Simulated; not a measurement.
# TiSi: substituted relatives, part 4 of 4

The structure type of TiSi is kept and its elements are changed: Si → C; Si → C, Ti → Zr. Wanted are volume, gap and formation energy of each.

DFT PBEsol, scalar-relativistic, plane waves, PAW. The steps go on from the part before.

## (8) The relaxation (ZrC)

File input.yaml:

```yaml
crystal:
  lattice:
    - [3.4201658681, 0.0, 0.0]
    - [0.0, 7.1984029041, 0.0]
    - [0.0, 0.0, 3.9350787889]
  atoms:
    - { symbol: Zr, position: [0.0, 0.5, 0.0507574436] }
    - { symbol: Zr, position: [0.5, 0.5, 0.5507434951] }
    - { symbol: Zr, position: [0.5, 0.0, 0.5507465107] }
    - { symbol: Zr, position: [0.0, 0.0, 0.0507528495] }
    - { symbol: C, position: [0.0, 0.7499993708, 0.5507483869] }
    - { symbol: C, position: [0.0, 0.2500006292, 0.5507483869] }
    - { symbol: C, position: [0.5, 0.2499997024, 0.0507514638] }
    - { symbol: C, position: [0.5, 0.7500002976, 0.0507514638] }
basis:
  ecutwfc: 420
kpoints:
  mp_grid: { grid: [10, 6, 10] }
hamiltonian:
  xc: pbesol
scf:
  occupations: { method: gaussian, width: 0.1 }
output:
  forces: true
  stress: true
  eigenvalues: true
relax:
  adjacent_minimum: "off"
  f_tol: 0.01
  max_steps: 60
  cell: { stress_tol: 0.1 }
```

Launch:

```sh
> dft run input.yaml --threads 2 --pin off --max-ram 5120MiB --backend cpu --events-out ev --progress --plain --runs-dir out
```

Log:

```text
Warning: the atoms were moved onto the symmetric positions of the space group found under crystal.symmetry.tolerance 1.0e-5 (fractional; no operation is sought that the atoms, as they stand in a round, miss by more than twice it, and no atom is moved by as much as it), and the run uses the moved positions. Before a round's move an operation carried an atom to 5.86e-5 Å from where it should land, the largest such distance. Atom 0 (counting from 0) moved farthest, by 2.93e-5 Å; the longest move in fractions of the cell, of whichever atom, is 0.74 of the tolerance, in 1 round. To run the atoms as typed, lower crystal.symmetry.tolerance until the operations that they miss are no longer found, or set crystal.symmetry.detect: false (a key that needs symmetry detection or time reversal refuses this as the deck is read). The positions used, in the order of the run's atom list: position: [0.0, 0.5, 0.05075000003750001]; position: [0.5, 0.5, 0.5507500000375]; position: [0.5, 0.0, 0.5507500000375]; position: [0.0, 0.0, 0.05075000003750001]; position: [0.0, 0.75, 0.5507500000375]; position: [0.0, 0.25, 0.5507500000375]; position: [0.5, 0.25, 0.05075000003750002]; position: [0.5, 0.75, 0.05075000003750002];
Warning: RAYON_NUM_THREADS=2 ignored (pool sized by the plan → 2); use --threads N
Engine: dft, aarch64-unknown-linux-gnu
Pseudopotentials: kind: paw
Pseudopotential: Zr, paw, valence charge 12, recommended cutoff 420 eV (normal), Zr.paw
Pseudopotential: C, paw, valence charge 4, recommended cutoff 420 eV (normal), C.paw
Functional definition: PBEsol
  exchange = pbesol_x
  correlation = pbesol_c
Crystal: 8 atoms, lattice volume = 96.881 Å³
Basis set: ecut = 420 eV, 1899 PW (Γ), exchange–correlation on 48×100×54 points (8 copies of the dense FFT grid, shifted against one another)
Bands: 40, of which v1, the nominal top of the filled ones, is band 32 counted from 1 (31 counted from 0)
Symmetry: 32 space group operations
Space group: Cmmm (ITA 65), of the structure as read, at distance tolerance 4.6e-5 Å
k-points: 144 of 600
Non-local potential: Zr, projectors of the file, l = 0: 3, l = 1: 2, l = 2: 2, l = 3: 2
Non-local potential: C, projectors of the file, l = 0: 2, l = 1: 2, l = 2: 1
PAW form: soft (Blöchl's): semilocal exchange-correlation on the pseudo side does not see the compensation charge
PAW frozen core: Zr, regenerated for the run's functional, and the local potential with it (the file was generated under x = pbe(κ = 0.804, μ = 0.2195149727645171), c = pbe(β = 0.06672455060314922))
PAW frozen core: C, regenerated for the run's functional, and the local potential with it (the file was generated under x = pbe(κ = 0.804, μ = 0.2195149727645171), c = pbe(β = 0.06672455060314922))
PAW one-centre angular grid: Zr, 590 points (default); XC on 64 Gauss nodes
PAW one-centre angular grid: C, 110 points (default); XC on 64 Gauss nodes
Initial density: superposition of atomic densities (neutral atoms: chi_scale 0, normalization atom), corrected by the library's trained network
Initial wavefunctions: pseudopotential atomic-orbital guess
Functional: x = pbesol(κ = 0.804, μ = 0.12345679012345678), c = pbesol(β = 0.046)
SCF iter   1: F=—  HF=-17495.719919 eV  |F-HF|=—  |Δ(HF+E_count)|=         —  Δρ=1.36e-2  dr2=2.55e-1  ethr=1.77e-3  ⟨swp⟩=4.4  Hψ=22298  notcnv=0
preconditioner: auto → Kerker (q_TF=auto, 2.546 Å⁻¹)  [metal: Δε(μ)=0.011 eV  Ē_g=6.630 eV  σ=0.100 eV  W_gap=0.06  n_scr=28 (ndim 8)  ℏωp=21.3 eV  f_vac=0.000  D(μ)=2.17/eV (n_scr^D=12)]
SCF iter   2: F=—  HF=-17495.673725 eV  |F-HF|=—  |Δ(HF+E_count)|=   4.62e-2  Δρ=4.11e-3  dr2=9.76e-3  ethr=3.99e-4  ⟨swp⟩=2.0  Hψ=8447  notcnv=0  defer=18
SCF iter   3: F=—  HF=-17495.672425 eV  |F-HF|=—  |Δ(HF+E_count)|=   1.30e-3  Δρ=1.97e-3  dr2=1.95e-3  ethr=1.53e-5  ⟨swp⟩=1.7  Hψ=6162  notcnv=0  defer=18
SCF iter   4: F=—  HF=-17495.672192 eV  |F-HF|=—  |Δ(HF+E_count)|=   2.33e-4  Δρ=1.79e-4  dr2=1.45e-5  ethr=3.05e-6  ⟨swp⟩=2.6  Hψ=10029  notcnv=0  defer=18
SCF iter   5: F=—  HF=-17495.672179 eV  |F-HF|=—  |Δ(HF+E_count)|=   1.32e-5  Δρ=2.27e-5  dr2=3.39e-7  ethr=2.27e-8  ⟨swp⟩=2.4  Hψ=8974  notcnv=0  defer=18
SCF iter   6: F=-17495.672179 eV  HF=-17495.672179 eV  |F-HF|=8.15e-10  |Δ(HF+E_count)|=   2.13e-8  Δρ=3.60e-6  dr2=5.65e-9  ethr=1.56e-10  ⟨swp⟩=8.5  Hψ=24114  notcnv=0
SCF 1 converged in 6 iterations: F = -17495.672179 eV  dr2 = 5.65e-9
relax step   1: F+E_penalty+E_count = -17495.67217857 eV  Δ(F+E_penalty+E_count) = +0.000e0 eV  max|allowed force component| = 8.272e-25 eV/Å  Δτ_max = 0.0000 Å  P = +3.962 GPa  Ω = 96.881 Å³  (6 SCF iters, dr2 threshold 1.00e-7 eV, accepted)
Crystal: 8 atoms, lattice volume = 97.466 Å³
Basis set: ecut = 420 eV, 1897 PW (Γ), exchange–correlation on 48×100×54 points (8 copies of the dense FFT grid, shifted against one another)
Initial density: handed on by an earlier stage of this run
Initial wavefunctions: those handed on with the density
iter 1 solved again at ethr=1.71e-3 eV; its pass at ethr=3.10e-3 eV (dr2=1.09e0 eV) is discarded
SCF iter   1: F=—  HF=-17498.414229 eV  |F-HF|=—  |Δ(HF+E_count)|=         —  Δρ=2.43e-2  dr2=1.10e0  ethr=1.71e-3  ⟨swp⟩=1.0  Hψ=30376  notcnv=0
preconditioner: auto → Kerker (q_TF=auto, 2.544 Å⁻¹)  [metal: Δε(μ)=0.036 eV  Ē_g=16.073 eV  σ=0.100 eV  W_gap=0.20  n_scr=32 (ndim 8)  ℏωp=28.1 eV  f_vac=0.000  D(μ)=1.38/eV (n_scr^D=4)]
SCF iter   2: F=—  HF=-17498.215838 eV  |F-HF|=—  |Δ(HF+E_count)|=   1.98e-1  Δρ=7.21e-3  dr2=6.57e-2  ethr=1.71e-3  ⟨swp⟩=2.1  Hψ=8580  notcnv=0
SCF iter   3: F=—  HF=-17498.199842 eV  |F-HF|=—  |Δ(HF+E_count)|=   1.60e-2  Δρ=3.78e-3  dr2=1.75e-2  ethr=1.03e-4  ⟨swp⟩=1.1  Hψ=6566  notcnv=0  defer=2
SCF iter   4: F=—  HF=-17498.193399 eV  |F-HF|=—  |Δ(HF+E_count)|=   6.44e-3  Δρ=5.18e-4  dr2=2.38e-4  ethr=2.73e-5  ⟨swp⟩=2.3  Hψ=8296  notcnv=0  defer=2
SCF iter   5: F=—  HF=-17498.193376 eV  |F-HF|=—  |Δ(HF+E_count)|=   2.29e-5  Δρ=1.36e-4  dr2=1.73e-5  ethr=3.72e-7  ⟨swp⟩=2.0  Hψ=7840  notcnv=0  defer=2
SCF iter   6: F=-17498.193374 eV  HF=-17498.193374 eV  |F-HF|=2.89e-7  |Δ(HF+E_count)|=   1.84e-6  Δρ=2.16e-5  dr2=5.40e-7  ethr=1.25e-9  ⟨swp⟩=6.5  Hψ=25605  notcnv=0
the search or the solves at the SCF's close seem to have found levels that the self-consistency loop had missed (the run counts 3). By its estimate they hold under 1e-12 electrons; where the run keeps them, the occupations were computed again with them
SCF 2 converged in 6 iterations: F = -17498.193374 eV  dr2 = 5.40e-7
relax step   2: F+E_penalty+E_count = -17498.19337370 eV  Δ(F+E_penalty+E_count) = -2.521e0 eV  max|allowed force component| = 3.619e-25 eV/Å  Δτ_max = 0.0000 Å  P = +0.936 GPa  Ω = 97.466 Å³  energy of the carried Pulay correction = +1.232e-4 eV  (6 SCF iters, dr2 threshold 8.00e-7 eV, accepted)
Crystal: 8 atoms, lattice volume = 95.934 Å³
Basis set: ecut = 420 eV, 1865 PW (Γ), exchange–correlation on 48×100×54 points (8 copies of the dense FFT grid, shifted against one another)
iter 1 solved again at ethr=1.23e-3 eV; its pass at ethr=3.10e-3 eV (dr2=7.90e-1 eV) is discarded
SCF iter   1: F=—  HF=-17500.130680 eV  |F-HF|=—  |Δ(HF+E_count)|=         —  Δρ=2.24e-2  dr2=7.94e-1  ethr=1.23e-3  ⟨swp⟩=1.0  Hψ=29290  notcnv=0
preconditioner: auto → Kerker (q_TF=auto, 2.550 Å⁻¹)  [metal: Δε(μ)=0.063 eV  Ē_g=16.148 eV  σ=0.100 eV  W_gap=0.34  n_scr=32 (ndim 8)  ℏωp=28.4 eV  f_vac=0.000  D(μ)=1.17/eV (n_scr^D=4)]
SCF iter   2: F=—  HF=-17499.981902 eV  |F-HF|=—  |Δ(HF+E_count)|=   1.49e-1  Δρ=6.56e-3  dr2=4.35e-2  ethr=1.23e-3  ⟨swp⟩=2.1  Hψ=8614  notcnv=0
SCF iter   3: F=—  HF=-17499.971335 eV  |F-HF|=—  |Δ(HF+E_count)|=   1.06e-2  Δρ=3.41e-3  dr2=1.18e-2  ethr=6.79e-5  ⟨swp⟩=1.0  Hψ=6241  notcnv=0  defer=3
SCF iter   4: F=—  HF=-17499.967183 eV  |F-HF|=—  |Δ(HF+E_count)|=   4.15e-3  Δρ=4.04e-4  dr2=1.23e-4  ethr=1.84e-5  ⟨swp⟩=2.9  Hψ=10141  notcnv=0  defer=3
SCF iter   5: F=—  HF=-17499.967190 eV  |F-HF|=—  |Δ(HF+E_count)|=   6.76e-6  Δρ=8.67e-5  dr2=6.70e-6  ethr=1.92e-7  ⟨swp⟩=2.0  Hψ=7512  notcnv=0  defer=3
SCF iter   6: F=-17499.967189 eV  HF=-17499.967189 eV  |F-HF|=2.24e-7  |Δ(HF+E_count)|=   7.27e-7  Δρ=1.90e-5  dr2=4.21e-7  ethr=1.25e-9  ⟨swp⟩=7.1  Hψ=23602  notcnv=0
the search or the solves at the SCF's close seem to have found levels that the self-consistency loop had missed (the run counts 3). By its estimate they hold under 1e-12 electrons; where the run keeps them, the occupations were computed again with them
SCF 3 converged in 6 iterations: F = -17499.967189 eV  dr2 = 4.21e-7
relax step   3: F+E_penalty+E_count = -17499.96718862 eV  Δ(F+E_penalty+E_count) = -1.774e0 eV  max|allowed force component| = 3.619e-25 eV/Å  Δτ_max = 0.0000 Å  P = +4.739 GPa  Ω = 95.934 Å³  energy of the carried Pulay correction = +3.443e-3 eV  (6 SCF iters, dr2 threshold 8.00e-7 eV, accepted)
[... from here on, the SCF cycles and remarks between the steps are left out ...]
relax step   4: F+E_penalty+E_count = -17500.96716797 eV  Δ(F+E_penalty+E_count) = -1.000e0 eV  max|allowed force component| = 6.307e-24 eV/Å  Δτ_max = 0.0000 Å  P = +5.137 GPa  Ω = 96.824 Å³  energy of the carried Pulay correction = +3.107e-3 eV  (6 SCF iters, dr2 threshold 8.00e-7 eV, accepted)
relax step   5: F+E_penalty+E_count = -17501.38380999 eV  Δ(F+E_penalty+E_count) = -4.166e-1 eV  max|allowed force component| = 5.377e-24 eV/Å  Δτ_max = 0.0000 Å  P = +2.944 GPa  Ω = 99.251 Å³  energy of the carried Pulay correction = +3.532e-4 eV  (6 SCF iters, dr2 threshold 8.00e-7 eV, accepted)
relax step   6: F+E_penalty+E_count = -17501.50567628 eV  Δ(F+E_penalty+E_count) = -1.219e-1 eV  max|allowed force component| = 7.031e-24 eV/Å  Δτ_max = 0.0000 Å  P = -1.035 GPa  Ω = 102.832 Å³  energy of the carried Pulay correction = -3.985e-3 eV  (6 SCF iters, dr2 threshold 8.00e-7 eV, accepted)
relax step   7: F+E_penalty+E_count = -17501.50799503 eV  Δ(F+E_penalty+E_count) = -2.319e-3 eV  max|allowed force component| = 7.858e-24 eV/Å  Δτ_max = 0.0000 Å  P = +0.545 GPa  Ω = 102.345 Å³  energy of the carried Pulay correction = -3.263e-3 eV  (5 SCF iters, dr2 threshold 8.00e-7 eV, accepted)
relax step   8: F+E_penalty+E_count = -17501.50908064 eV  Δ(F+E_penalty+E_count) = -1.086e-3 eV  max|allowed force component| = 2.420e-23 eV/Å  Δτ_max = 0.0000 Å  P = -0.012 GPa  Ω = 102.543 Å³  energy of the carried Pulay correction = -3.536e-3 eV  (4 SCF iters, dr2 threshold 8.00e-7 eV, accepted)
relax step   9: F+E_penalty+E_count = -17501.62655633 eV  Δ(F+E_penalty+E_count) = -1.175e-1 eV  max|allowed force component| = 1.365e-25 eV/Å  Δτ_max = 0.0000 Å  P = +0.929 GPa  Ω = 102.543 Å³  stress off target by 2.51e0 GPa  SCF on the basis re-selected at this cell (its energy is not comparable with the rows above)  (6 SCF iters)
relax step  10: F+E_penalty+E_count = -17501.63682034 eV  Δ(F+E_penalty+E_count) = -1.026e-2 eV  max|allowed force component| = 5.816e-26 eV/Å  Δτ_max = 0.0000 Å  P = +0.201 GPa  Ω = 103.599 Å³  energy of the carried Pulay correction = -1.244e-3 eV  (5 SCF iters, dr2 threshold 8.00e-7 eV, accepted)
relax step  11: F+E_penalty+E_count = -17501.63728603 eV  Δ(F+E_penalty+E_count) = -4.657e-4 eV  max|allowed force component| = 1.256e-25 eV/Å  Δτ_max = 0.0000 Å  P = -0.015 GPa  Ω = 103.971 Å³  energy of the carried Pulay correction = -1.703e-3 eV  (4 SCF iters, dr2 threshold 8.00e-7 eV, accepted)
iter 1 solved again at ethr=8.27e-9 eV; its pass at ethr=3.10e-3 eV (dr2=5.29e-6 eV) is discarded
SCF iter   1: F=—  HF=-17501.639144 eV  |F-HF|=—  |Δ(HF+E_count)|=         —  Δρ=6.76e-5  dr2=1.03e-6  ethr=8.27e-9  ⟨swp⟩=3.5  Hψ=38090  notcnv=0
preconditioner: auto → Kerker (q_TF=auto, 2.516 Å⁻¹)  [metal: Δε(μ)=0.006 eV  Ē_g=15.913 eV  σ=0.100 eV  W_gap=0.03  n_scr=32 (ndim 8)  ℏωp=27.3 eV  f_vac=0.000  D(μ)=2.22/eV (n_scr^D=10)]
SCF iter   2: F=—  HF=-17501.639137 eV  |F-HF|=—  |Δ(HF+E_count)|=   6.98e-6  Δρ=3.58e-5  dr2=2.66e-7  ethr=1.61e-9  ⟨swp⟩=2.4  Hψ=7253  notcnv=0
SCF iter   3: F=—  HF=-17501.639137 eV  |F-HF|=—  |Δ(HF+E_count)|=   3.92e-7  Δρ=7.51e-6  dr2=3.98e-8  ethr=4.16e-10  ⟨swp⟩=2.4  Hψ=7644  notcnv=0
SCF iter   4: F=—  HF=-17501.639137 eV  |F-HF|=—  |Δ(HF+E_count)|=   3.38e-9  Δρ=1.69e-6  dr2=2.36e-9  ethr=6.23e-11  ⟨swp⟩=2.0  Hψ=7811  notcnv=0
SCF iter   5: F=-17501.639137 eV  HF=-17501.639137 eV  |F-HF|=3.64e-12  |Δ(HF+E_count)|=  2.55e-11  Δρ=1.58e-7  dr2=1.27e-11  ethr=1.00e-12  ⟨swp⟩=4.4  Hψ=20438  notcnv=0
SCF 12 converged in 5 iterations: F = -17501.639137 eV  dr2 = 1.27e-11
relax step  12: F+E_penalty+E_count = -17501.63913717 eV  Δ(F+E_penalty+E_count) = -1.851e-3 eV  max|allowed force component| = 6.785e-26 eV/Å  Δτ_max = 0.0000 Å  P = -0.016 GPa  Ω = 103.971 Å³  stress off target by 8.44e-2 GPa  SCF on the basis re-selected at this cell (its energy is not comparable with the rows above)  (5 SCF iters)
basis re-selected at this cell: Δ(F+E_penalty+E_count) = -1.851e-3 eV, ΔP = -0.001 GPa vs the last step (what re-selecting the basis moved, of the pressure what is left beyond the Pulay correction that the steps carried, after the strain that the cell walked since its last selection, with what the two solves' SCF thresholds leave and, on support functions, any second-order correction that the steps lacked; it is no measure of the basis error at this ecutwfc). This SCF's stress stands 8.44e-2 GPa from its target on what of the cell is left free (relax.cell.stress_tol is 1.00e-1 GPa) and its largest allowed force component is 6.79e-26 eV/Å (relax.f_tol is 1.00e-2 eV/Å): within both
SCF converged after 5 iterations
Free energy (F): -17501.639137 eV
Harris-Foulkes:  -17501.639137 eV  (|F-HF|=3.64e-12)
Internal energy: -17501.628028 eV  (E = F + TS)
E sigma→0 (E₀):  -17501.633583 eV
Entropy (-TS):   -0.011109 eV (-1.389 meV/atom)
Fermi energy:    15.137258 eV
--- Per-component energies (eV) ---
  E_band       = -191.559342
  E_kinetic    = 1685.735645
  E_local      = -2392.022496  (includes V_loc(G=0)·N_el)
  E_nonlocal   = 429.556078
  E_hartree    = 718.792885
  E_xc         = -837.147205
  E_vxc        = -1004.699674  (∫ρ·V_xc dr)
  E_paw        = -11977.446312  (= ΣΔE_a)
  E_vpaw       = -347.714799  (= ΣTr[D̂ρ^β])
  E_aug_tail   = 0.000116  (compensation charges beyond the density's cutoff)
  E_ewald      = -5129.844024
  E_core_change = 0.747284  (= ΣΔE_core)
  E_smearing   = -0.011109  (= −TS)
  E_closure    = -0.000000  (closes the sum)
  Σ components = -17501.639137   (vs F -17501.639137, Δ=0.00e0)
--- Forces (eV/Å), atoms counted from 1 ---
  atom   1  Zr    -0.00000000     0.00000000     0.00000000
  atom   2  Zr     0.00000000     0.00000000    -0.00000000
  atom   3  Zr    -0.00000000     0.00000000     0.00000000
  atom   4  Zr    -0.00000000    -0.00000000     0.00000000
  atom   5  C      0.00000000     0.00000000    -0.00000000
  atom   6  C      0.00000000     0.00000000     0.00000000
  atom   7  C      0.00000000     0.00000000    -0.00000000
  atom   8  C      0.00000000     0.00000000    -0.00000000
  max |Σ_I F_I| component: 7.75e-26 eV/Å
--- Stress (GPa, compression-positive) ---
       -0.083125       0.000000      -0.000000
        0.000000      -0.048708       0.000000
       -0.000000       0.000000       0.084432
  P = ⅓ Tr σ = -0.0158 GPa (-0.158 kbar)
--- Band table (eV; the first three rows and the last of 144) ---
  k-point 0: bands = ["-33.2588", "-33.1771", "-33.0389", "-32.9648", "-12.0891", "-11.9622", "-11.8482", "-11.4976", "-11.3724", "-11.2373", "-10.9536", "-10.8825", "-10.8558", "-10.7959", "-10.7708", "-10.7479", "3.3786", "5.2403", "5.9827", "7.6942", "9.4726", "9.5003", "9.8934", "10.8197", "11.6501", "12.5822", "13.1932", "14.1927", "14.4641", "14.5006", "15.2117", "15.5385", "16.2093", "16.2202", "16.4305", "16.6995", "16.9528", "16.9565", "17.2176", "18.0831"]
  k-point 1: bands = ["-33.2535", "-33.1720", "-33.0444", "-32.9701", "-12.0615", "-11.9358", "-11.8399", "-11.5064", "-11.3610", "-11.2264", "-10.9486", "-10.8952", "-10.8891", "-10.8269", "-10.7828", "-10.7530", "3.4327", "5.2106", "5.9927", "7.5193", "9.5408", "9.7853", "9.9319", "10.8545", "11.6111", "12.5272", "13.2566", "14.2881", "14.5193", "14.5215", "15.3103", "15.5120", "15.5649", "15.9684", "16.2337", "16.8399", "17.0274", "17.1176", "17.8247", "18.1107"]
  k-point 2: bands = ["-33.2382", "-33.1572", "-33.0603", "-32.9855", "-11.9809", "-11.8586", "-11.8155", "-11.5319", "-11.3278", "-11.1946", "-10.9848", "-10.9342", "-10.9316", "-10.9162", "-10.8174", "-10.7678", "3.5883", "5.1170", "6.0253", "7.1756", "9.7273", "10.0374", "10.4555", "10.9573", "11.5571", "12.3725", "13.4386", "14.4919", "14.5474", "14.5742", "14.6659", "15.4435", "15.6036", "15.6674", "16.3034", "16.5623", "16.6039", "17.5818", "18.1716", "18.1919"]
  k-point 143: bands = ["-33.0851", "-33.0851", "-33.0851", "-33.0851", "-11.9415", "-11.9415", "-11.9415", "-11.9415", "-11.2092", "-11.2092", "-11.2092", "-11.2092", "-10.9023", "-10.9023", "-10.9023", "-10.9023", "5.6470", "5.6470", "5.6470", "5.6470", "10.7496", "10.7496", "10.7496", "10.7496", "13.0973", "13.0973", "13.0973", "13.0973", "13.1931", "13.1931", "13.1931", "13.1931", "17.4905", "17.4905", "17.4905", "17.4905", "17.5982", "17.5982", "17.5982", "17.5982"]
--- Relaxed structure (10 steps of the walk, 10 accepted, 2 SCFs on fresh bases) ---
  F+E_penalty+E_count = -17501.63913717 eV   max|allowed force component| = 6.785e-26 eV/Å   (the final SCF, on the basis selected at the relaxed cell)
  cell:  # Å, volume = 103.9711 Å³
    - [3.4268275829265167, 5.73678703816484e-33, 2.859429789335287e-33]
    - [1.2074181799454647e-32, 6.181398330173439, 4.237443196955924e-17]
    - [3.2899227541303246e-33, 2.3164406140718315e-17, 4.908327332582461]
  atoms:
    - { symbol: Zr, position: [1.8903232120418327e-37, 0.5, 0.05075000003750001] }
    - { symbol: Zr, position: [0.5, 0.5, 0.5507500000375] }
    - { symbol: Zr, position: [0.5, 0.0, 0.5507500000375] }
    - { symbol: Zr, position: [1.1238830733447102e-36, 0.0, 0.05075000003750001] }
    - { symbol: C, position: [-2.258077000574065e-36, 0.7500000000000002, 0.5507500000375] }
    - { symbol: C, position: [1.2338655147730842e-36, 0.25, 0.5507500000375] }
    - { symbol: C, position: [0.5, 0.25, 0.05075000003750002] }
    - { symbol: C, position: [0.5, 0.7500000000000002, 0.05075000003750002] }
```

It took 3.6 min on 2 threads of Arm Neoverse V1, shared host; peak memory 0.71 GiB.

The steps of the relaxation:

```csv
step,E - E(step 1) (eV/cell),largest force component (eV/Å),pressure (GPa),volume (Å³)
1,0.0000,0.0000,3.96,96.88
2,-2.5212,0.0000,0.94,97.47
3,-4.2950,0.0000,4.74,95.93
4,-5.2950,0.0000,5.14,96.82
5,-5.7116,0.0000,2.94,99.25
6,-5.8335,0.0000,-1.03,102.83
7,-5.8358,0.0000,0.54,102.35
8,-5.8369,0.0000,-0.01,102.54
9,-5.9544,0.0000,0.93,102.54
10,-5.9646,0.0000,0.20,103.60
11,-5.9651,0.0000,-0.01,103.97
12,-5.9670,0.0000,-0.02,103.97
```

Step 1 is the start. Steps 9, 12 each repeat the geometry before them on a plane-wave basis chosen anew, so the energy can jump there without any move.

|  | before | after | change |
| --- | --- | --- | --- |
| a (Å) | 3.420 | 3.427 | +0.2 % |
| b (Å) | 7.198 | 6.181 | -14.1 % |
| c (Å) | 3.935 | 4.908 | +24.7 % |
| volume (Å³/atom) | 12.11 | 13.00 | +7.3 % |
| shortest distance (Å) | 2.483 | 2.307 | -7.1 % |
| space group (0.01 Å) | Cmmm | Cmmm | same |

The run keeps the 32 symmetry operations of the start, so it could not have lowered the symmetry.

## (9) Side by side

Lengths are those of the vectors of the cell that was run:

```tsv
swap	formula	volume (Å³/atom)	a (Å)	b (Å)	c (Å)	gap (eV)	space group	ΔH_f (eV/atom)
none	TiSi	14.13	3.601	7.579	4.143	metal	Cmmm (65)	-0.623
Si → C	TiC	10.22	3.130	5.731	4.560	metal	Cmmm (65)	-0.142
Si → C, Ti → Zr	ZrC	13.00	3.427	6.181	4.908	metal	Cmmm (65)	-0.041
```

Lengths are those of the computed cell. ΔH_f is taken against the elements in their standard states, computed with the same functional; temperature and zero-point motion are left out.

## (10) Results

What follows sums up all 4 parts.

| quantity | value |
| --- | --- |
| Si → C (TiC) | 10.22 Å³/atom, gap none (metal), ΔH_f -0.14 eV/atom |
| Si → C, Ti → Zr (ZrC) | 13.00 Å³/atom, gap none (metal), ΔH_f -0.04 eV/atom |

The volume per atom runs from -27.7 % (TiC) to -8.0 % (ZrC) against the relaxed parent. All of them are metals at this level. TiSi has the lowest formation energy in this structure (-0.62 eV/atom). A negative value alone does not show stability: other structures and competing compounds were not computed.
